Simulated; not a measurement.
**CoBiO3 (P4mm): projected density of states**

A script is to give a projected density of states; the system is CoBiO3 (P4mm).

All numbers are computed with an electronic-structure code through its Python package. Level of theory: DFT r2SCAN+D3(BJ) with three-body term, plane waves, PAW.

## 1. Starting point

It takes space group P4mm (No. 99, tetragonal). Conventional cell: a = 3.724 Å, b = 3.724 Å, c = 4.021 Å, α = 90.00°, β = 90.00°, γ = 90.00°. Co (site symmetry 4mm) has 6 O at 1.85 to 2.17 Å in its first shell of neighbours. Around Bi (site symmetry 4mm) lie 8 O at 2.35 to 2.67 Å. O (site symmetry 2mm) is surrounded by 2 Co at 1.89 Å and 2 Bi at 2.35 Å. O (site symmetry 4mm) is surrounded by 2 Co at 1.85 to 2.17 Å and 4 Bi at 2.67 Å.

The script holds or builds the structure itself.

## 2. The code

File cobio3.py:

```python
"""Projected density of states of CoBiO3."""

from collections import Counter
import json

import dft
import numpy as np


def main() -> None:
    xtal = (
        dft.Lattice.from_parameters(3.72444395, 3.72444395, 4.02083227, alpha=90, beta=90, gamma=90)
        .space_group(99, hermann_mauguin="P4mm")
        .atom("Co", (0.5, 0.5, 0.62280656))
        .atom("Bi", (0.0, 0.0, 0.05095533))
        .atom("O", (0.5, 0.0, 0.69608487))
        .atom("O", (0.5, 0.5, 0.16257231))
        .moments(Co=3.2)
    )

    model = (
        xtal.calculation()
        .functional(dft.Functional.R2SCAN, dispersion="d3bjatm")
        .accuracy("low")
        .kpoints(mesh=(7, 7, 7))
        .occupations("cold", width=0.2)
        .spin("collinear")
        .mixing("msr1", beta=0.5)
        .scf(tolerance=1e-07)
        .scf(extra_bands=16)
        .density_of_states(projected=True, method="smearing", broadening_width=0.15, energy_step=0.1)
    )
    res = model.run(events_out="events.ndjson")
    rep = res.report
    with open("events.ndjson") as stream:
        kinds = Counter(json.loads(line)["event"] for line in stream)
    print("events:", {kind: kinds[kind] for kind in ("scf_iter", "scf_done", "notice", "finished")})

    dos = res.density_of_states()
    energy = np.asarray(dos.energies_ev) - dos.fermi_ev
    curves = {}
    for site in res.projected_density_of_states().sites:
        for shell in site.shells:
            weight = sum(np.sum(curve.g_bin_mean_per_ev, axis=0) for curve in shell.curves)
            name = f"{site.species} {shell.label}"
            curves[name] = curves.get(name, 0) + weight

    print("E-EF   " + " ".join(f"{name:>8s}" for name in curves))
    for e in np.arange(-10, 6 + 0.1, 1.0):
        print(f"{e:5.1f}  " + " ".join(f"{np.interp(e, energy, g):8.3f}" for g in curves.values()))


if __name__ == "__main__":
    main()
```

## 3. The calls as engine input

The package turns the script's settings into the engine's input:

```yaml
crystal:
  lattice:
    a: 3.72444395
    b: 3.72444395
    c: 4.02083227
    alpha: 90.0
    beta: 90.0
    gamma: 90.0
  space_group: 99
  setting:
    hermann_mauguin: P4mm
  atoms:
    - { symbol: Co, position: [0.5, 0.5, 0.62280656] }
    - { symbol: Bi, position: [0.0, 0.0, 0.05095533] }
    - { symbol: O, position: [0.5, 0.0, 0.69608487] }
    - { symbol: O, position: [0.5, 0.5, 0.16257231] }
accuracy: low
kpoints:
  mp_grid:
    grid: [7, 7, 7]
hamiltonian:
  xc: r2scan
  dispersion: d3bjatm
magnetization:
  spin_polarized: true
  per_species:
    Co: 3.2
scf:
  n_extra_bands: 16
  convergence:
    dr2_threshold: 1.0e-07
  mixing:
    algorithm: msr1
    beta: 0.5
  occupations:
    method: cold
    width: 0.2
output:
  dos:
    de: 0.1
    method:
      smearing:
        sigma: 0.15
    projected: true
```

## 4. Launch

Started as:

```sh
$ python cobio3.py
```

Output:

```text
DeckWarning: basis.ecutwfc = 500 eV, auto-derived from the records' recommended cutoffs: set by Co (their level for a meta-GGA)
DeckWarning: where an SCF of this run starts from atoms to list the orders of its open shells, Co (site 0, from 0) starts with 3.00 μB on its 3d shell, in the place of the 3.20 μB that the deck gives it: its open shells can hold no more by Hund's first rule. To start from spheres of the given moment, type scf.initial_density.shell_occupations: []
RunWarning: iteration 1: there is no memory in which an SCF minimises its free energy, or in which one mixes in the place of another whose close was not accepted (`scf.algorithm`, `scf.convergence.dm_fallback`, `scf.lower_state_search`): it takes a memory limit of about 3.37 GiB, over the 2.69 GiB that it is held to. This SCF is mixed; the run can end on another state than with more memory, one [...]
RunWarning: the run takes no state from an SCF along what the orbitals of the run's state read of its open shells (or to have them read: on a GPU, or by another smearing), with 7 of the crystal's symmetry operations given up (172 k-points in place of 40): the memory left no room for the minimisation of its SCF, so that no field was tried
RunWarning: the starting moments were not kept: the SCF closed with an absolute magnetisation of 4.2e-1 μB, 8.7e-2 μB with each atom counted by its net moment, where they sum to 3.2 μB in size (1 site). That is at most 0.1 of that sum. The system's moment may be that small; this SCF shows only that its start led to no larger one. This SCF took its magnetisation from a saved state (the deck's [...]
events: {'scf_iter': 64, 'scf_done': 6, 'notice': 20, 'finished': 1}
E-EF      Co 3S    Co 4S    Co 3P    Co 3D    Bi 6S    Bi 6P    Bi 5D     O 2S     O 2P
-10.0     0.000    0.000    0.000    0.002    0.172    0.001    0.000    0.024    0.042
 -9.0     0.000    0.000    0.000    0.000    0.000    0.000    0.000    0.000    0.000
 -8.0     0.001    0.019    0.000    0.002    0.000    0.000    0.000    0.001    0.091
 -7.0     0.006    0.124    0.004    0.440    0.015    0.245    0.003    0.045    1.869
 -6.0     0.002    0.048    0.005    0.588    0.055    0.250    0.003    0.031    1.912
 -5.0     0.000    0.014    0.004    0.597    0.058    0.156    0.003    0.028    1.841
 -4.0     0.000    0.005    0.002    0.540    0.072    0.095    0.003    0.024    1.590
 -3.0     0.000    0.007    0.002    0.626    0.121    0.135    0.004    0.030    3.062
 -2.0     0.000    0.000    0.000    0.577    0.055    0.047    0.001    0.004    1.438
 -1.0     0.000    0.005    0.001    3.819    0.048    0.250    0.001    0.023    1.938
  0.0     0.000    0.000    0.000    0.013    0.000    0.000    0.000    0.001    0.003
  1.0     0.000    0.007    0.001    1.068    0.001    0.015    0.000    0.067    0.345
  2.0     0.000    0.008    0.001    0.769    0.002    0.086    0.000    0.054    0.444
  3.0     0.001    0.001    0.000    0.295    0.019    0.752    0.000    0.084    0.406
  4.0     0.000    0.003    0.000    0.014    0.014    0.650    0.000    0.046    0.226
  5.0     0.000    0.003    0.000    0.010    0.015    1.714    0.001    0.049    0.542
  6.0     0.000    0.000    0.000    0.002    0.001    0.375    0.000    0.004    0.125
```

(Warnings from the package without file and line, shortened.)

Wall time 15 min (1 thread of Arm Neoverse V2, shared host); peak memory 1.6 GiB.

## 5. The run's own record

The report of the run holds:

```csv
item,value
SCF cycles in all,64
k-points solved,100
plane waves,1407
bands,41
valence electrons,50
free energy (eV),-19246.91607
Fermi level (eV),13.273
```

## 6. Results

| quantity | value |
| --- | --- |
| free energy | -19246.9161 eV (-3849.3832 eV/atom) |
| gap on the mesh | 0.61 eV |
| moment, net / absolute | 0.00 / 0.69 μB per cell |

In words: On the mesh the gap is 0.61 eV; the true edges may lie between its points. Spin-orbit coupling is left out, which matters for the heavy elements here. The SCF didn't keep the moments it started from (some shrank, vanished or turned); what is printed is the state reached. Along an axis with an odd division the mesh misses the point at one half; a gap read on a finite mesh is an upper bound on this functional's gap. Spin-orbit coupling, left out here, can change this gap by several tenths of an eV, and inverted bands can meet off the mesh. With one magnetic atom the cell can hold only ferromagnetic order. An opening on this mesh may only mean that it misses a point where bands touch. The crystal has a gap of about 0.61 eV on the mesh; density of states inside it is the tail of the broadening. Without a Hubbard U or exact exchange, semilocal functionals often make such 3d compounds metallic or too weakly gapped. Spin-orbit coupling, which matters for elements this heavy, is left out. The structure comes from a database of computed cells and needn't be a stable or known phase. Curves are summed over the cell's atoms. Only shells that the potentials hold have channels, so projections don't add up to the total, least of all where a shell is missing (p of most metals); heights and places of peaks move with the mesh. The density of states is complete only as far up as bands were computed. The starting moments were not kept in at least one run, so it stands on a weaker or other magnetic state than the one typed.
